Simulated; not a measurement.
**HfIr3 (Pm-3m): relaxations under a series of pressures from a Python script**

How does HfIr3 (Pm-3m) give way under pressure? A script is to give relaxations under a series of pressures; the system is HfIr3 (Pm-3m).

Program: an electronic-structure code, driven from Python. Level of theory: DFT PBEsol+D3(BJ) with three-body term, plane waves, PAW. These are calculated values, not measurements.

## (1) The system

Symmetry: Pm-3m, No. 221, cubic system. Conventional cell: a = 3.926 Å, b = 3.926 Å, c = 3.926 Å, α = 90.00°, β = 90.00°, γ = 90.00°. Hf (site symmetry m-3m) is surrounded by 12 Ir at 2.78 Å. Around Ir (site symmetry 4/mmm) lie 4 Hf at 2.78 Å and 8 Ir at 2.78 Å.

The script holds or builds the structure itself.

## (2) The script

The input, compress.py:

```python
# -*- coding: utf-8 -*-
"""Cell of HfIr3 under pressure."""

import dft
import numpy as np
from pymatgen.core import Lattice, Structure
from pymatgen.io.ase import AseAtomsAdaptor

def edges_and_angles(cell):
    cell = np.asarray(cell)
    a, b, c = np.linalg.norm(cell, axis=1)
    cosines = cell[1] @ cell[2] / (b * c), cell[0] @ cell[2] / (a * c), cell[0] @ cell[1] / (a * b)
    return (a, b, c, *np.degrees(np.arccos(cosines)))

pmg_structure = Structure(
    Lattice([(3.926, 0.0, 0.0), (0.0, 3.926, 0.0), (0.0, 0.0, 3.926)]),
    ["Hf", "Ir", "Ir", "Ir"],
    [
        (0.0, 0.0, 0.0),
        (0.0, 0.5, 0.5),
        (0.5, 0.0, 0.5),
        (0.5, 0.5, 0.0),
    ],
)
xtal = dft.Crystal.from_ase(AseAtomsAdaptor.get_atoms(pmg_structure))

base = (
    xtal.calculation()
    .functional("pbesol", dispersion="d3bjatm")
    .basis(470)
    .kpoints(mesh=(6, 6, 6), center="gamma")
    .occupations("fermi_dirac", width=100 * dft.meV)
)

# H = F + PV, with 1 GPa A^3 = 1/160.21766 eV
rows = []
for pressure in [0, 10, 20, 30, 40]:
    res = base.relax(cell=True, pressure=pressure, max_steps=40).run(threads=1, pin="off")
    cell = res.lattice.cell_ang
    n_atoms = len(res.lattice.sites)
    volume = abs(np.linalg.det(cell)) / n_atoms
    enthalpy = res.report["free_energy_ev"] / n_atoms + pressure * volume / 160.21766
    rows.append((pressure, volume, enthalpy, *edges_and_angles(cell)))
    print(f"{pressure} GPa done: {volume:.4f} A^3/atom")

print(" P (GPa)  V (A^3/atom)  H (eV/atom)     a       b       c")
for row in rows:
    print("{:8.1f} {:12.4f} {:14.5f} {:7.4f} {:7.4f} {:7.4f}".format(*row[:6]))
p, v = np.array([row[0] for row in rows], float), np.array([row[1] for row in rows])
print("mean bulk modulus between rows (GPa):", np.round(-np.diff(p) / np.diff(np.log(v)), 1))
```

## (3) What the engine is handed

The package turns the script's settings into the engine's input (first run):

```yaml
crystal:
  lattice:
    - [3.926, 0.0, 0.0]
    - [0.0, 3.926, 0.0]
    - [0.0, 0.0, 3.926]
  atoms:
    - { symbol: Hf, position: [0.0, 0.0, 0.0] }
    - { symbol: Ir, position: [0.0, 0.5, 0.5] }
    - { symbol: Ir, position: [0.5, 0.0, 0.5] }
    - { symbol: Ir, position: [0.5, 0.5, 0.0] }
basis:
  ecutwfc: 470.0
kpoints:
  mp_grid:
    grid: [6, 6, 6]
    shift: [0.0, 0.0, 0.0]
hamiltonian:
  xc: pbesol
  dispersion: d3bjatm
scf:
  occupations:
    method: fermi_dirac
    width: 0.1
relax:
  max_steps: 40
  cell:
    p_target: 0.0
```

## (4) Launch

Started as:

```console
python compress.py
```

The program printed:

```text
0 GPa done: 14.8410 A^3/atom
10 GPa done: 14.4177 A^3/atom
20 GPa done: 14.0530 A^3/atom
30 GPa done: 13.7337 A^3/atom
40 GPa done: 13.4491 A^3/atom
 P (GPa)  V (A^3/atom)  H (eV/atom)     a       b       c
     0.0      14.8410   -12750.17910  3.9010  3.9010  3.9010
    10.0      14.4177   -12749.26636  3.8635  3.8635  3.8635
    20.0      14.0530   -12748.37815  3.8307  3.8307  3.8307
    30.0      13.7337   -12747.51122  3.8015  3.8015  3.8015
    40.0      13.4491   -12746.66312  3.7750  3.7750  3.7750
mean bulk modulus between rows (GPa): [345.6 390.2 435.2 477.5]
```

Run time: 96 s. Hardware: 1 thread of Arm Neoverse V2, shared host; peak memory 0.53 GiB.

## (5) The runs side by side

One row for each of the 5 runs:

```tsv
run	pressure asked (GPa)	energy from run 1 (meV/atom)	final volume (Å³/atom)	pressure (GPa)	SCF cycles in all	CPU time (s)
1	0	0.00	14.84	0.02	37	17
2	10	12.86	14.42	9.99	44	20
3	20	46.72	14.05	19.99	43	19
4	30	96.31	13.73	29.98	41	19
5	40	158.28	13.45	39.98	40	19
```

Energies are free energies F = E - TS of the smeared occupations. 

## (6) The relaxation of run 1, step by step

The steps of the relaxation:

| step | E - E(step 1) (eV/cell) | largest force component (eV/Å) | pressure (GPa) | volume (Å³) |
| --- | --- | --- | --- | --- |
| 1 | 0.0000 | 0.0000 | -5.89 | 60.51 |
| 2 | 0.1039 | 0.0000 | 16.21 | 56.74 |
| 3 | -0.0218 | 0.0000 | -0.50 | 59.46 |
| 4 | -0.0220 | 0.0000 | 0.02 | 59.36 |
| 5 | -0.0215 | 0.0000 | 0.02 | 59.36 |

Step 1 is the start. Step 5 repeats the geometry before it on a plane-wave basis chosen anew for that cell, so its energy need not be comparable with the rows above. Step 2 was tried and not accepted.

«Before» is this run's own start.

|  | before | after | change |
| --- | --- | --- | --- |
| a (Å) | 3.926 | 3.901 | -0.6 % |
| b (Å) | 3.926 | 3.901 | -0.6 % |
| c (Å) | 3.926 | 3.901 | -0.6 % |
| volume (Å³/atom) | 15.13 | 14.84 | -1.9 % |
| shortest distance (Å) | 2.776 | 2.758 | -0.6 % |
| space group (0.01 Å) | Pm-3m | Pm-3m | same |

The run keeps the 48 symmetry operations of the start, so it could not have lowered the symmetry.

## (7) The relaxation of run 5, step by step

The steps of the relaxation:

| step | E - E(step 1) (eV/cell) | largest force component (eV/Å) | pressure (GPa) | volume (Å³) |
| --- | --- | --- | --- | --- |
| 1 | 0.0000 | 0.0000 | -5.89 | 60.51 |
| 2 | 1.1238 | 0.0000 | 57.25 | 52.09 |
| 3 | 0.5249 | 0.0000 | 36.80 | 54.15 |
| 4 | 0.6043 | 0.0000 | 39.84 | 53.81 |
| 5 | 0.6087 | 0.0000 | 40.00 | 53.80 |
| 6 | 0.6117 | 0.0000 | 39.98 | 53.80 |

Step 1 is the start. Step 6 repeats the geometry before it on a plane-wave basis chosen anew for that cell, so its energy need not be comparable with the rows above.

«Before» is this run's own start.

|  | before | after | change |
| --- | --- | --- | --- |
| a (Å) | 3.926 | 3.775 | -3.8 % |
| b (Å) | 3.926 | 3.775 | -3.8 % |
| c (Å) | 3.926 | 3.775 | -3.8 % |
| volume (Å³/atom) | 15.13 | 13.45 | -11.1 % |
| shortest distance (Å) | 2.776 | 2.669 | -3.8 % |
| space group (0.01 Å) | Pm-3m | Pm-3m | same |

The run keeps the 48 symmetry operations of the start, so it could not have lowered the symmetry.

Under a set pressure the enthalpy E + pV is minimised, so E itself may rise.

## (8) Summary of results

| quantity | value |
| --- | --- |
| bulk modulus between neighbouring pressures | 345.6 to 477.5 GPa |
| runs compared | 5 |
| range of energy | 158.28 meV/atom |

In words: The crystal stiffens as it is compressed. The volume falls from 14.84 Å³ an atom at 0 GPa to 13.45 at 40 GPa, by 9.4 %. Between 0 and 10 GPa, -V dP/dV is about 346 GPa, a mean over that step. In run 1, over 2 moves the cell shrank by 1.9 % in volume, and the space group stayed Pm-3m. In run 5, the volume shrank by 11.1 % over 4 moves under the 40 GPa asked, and the space group stayed Pm-3m. What to keep in mind:
- Spin is left out of this run.
- At a fixed pressure a relaxation lowers the enthalpy F + PV, while F alone can rise.
- The mesh is modest for a metal, so energies can be off by several to tens of meV an atom and pressures by half a GPa or more; differences at equal mesh fare better.
- Spin-orbit coupling, which matters for elements this heavy, is left out.
- Symmetry holds the cell in this phase, so another phase that may be stable under pressure is not reached.
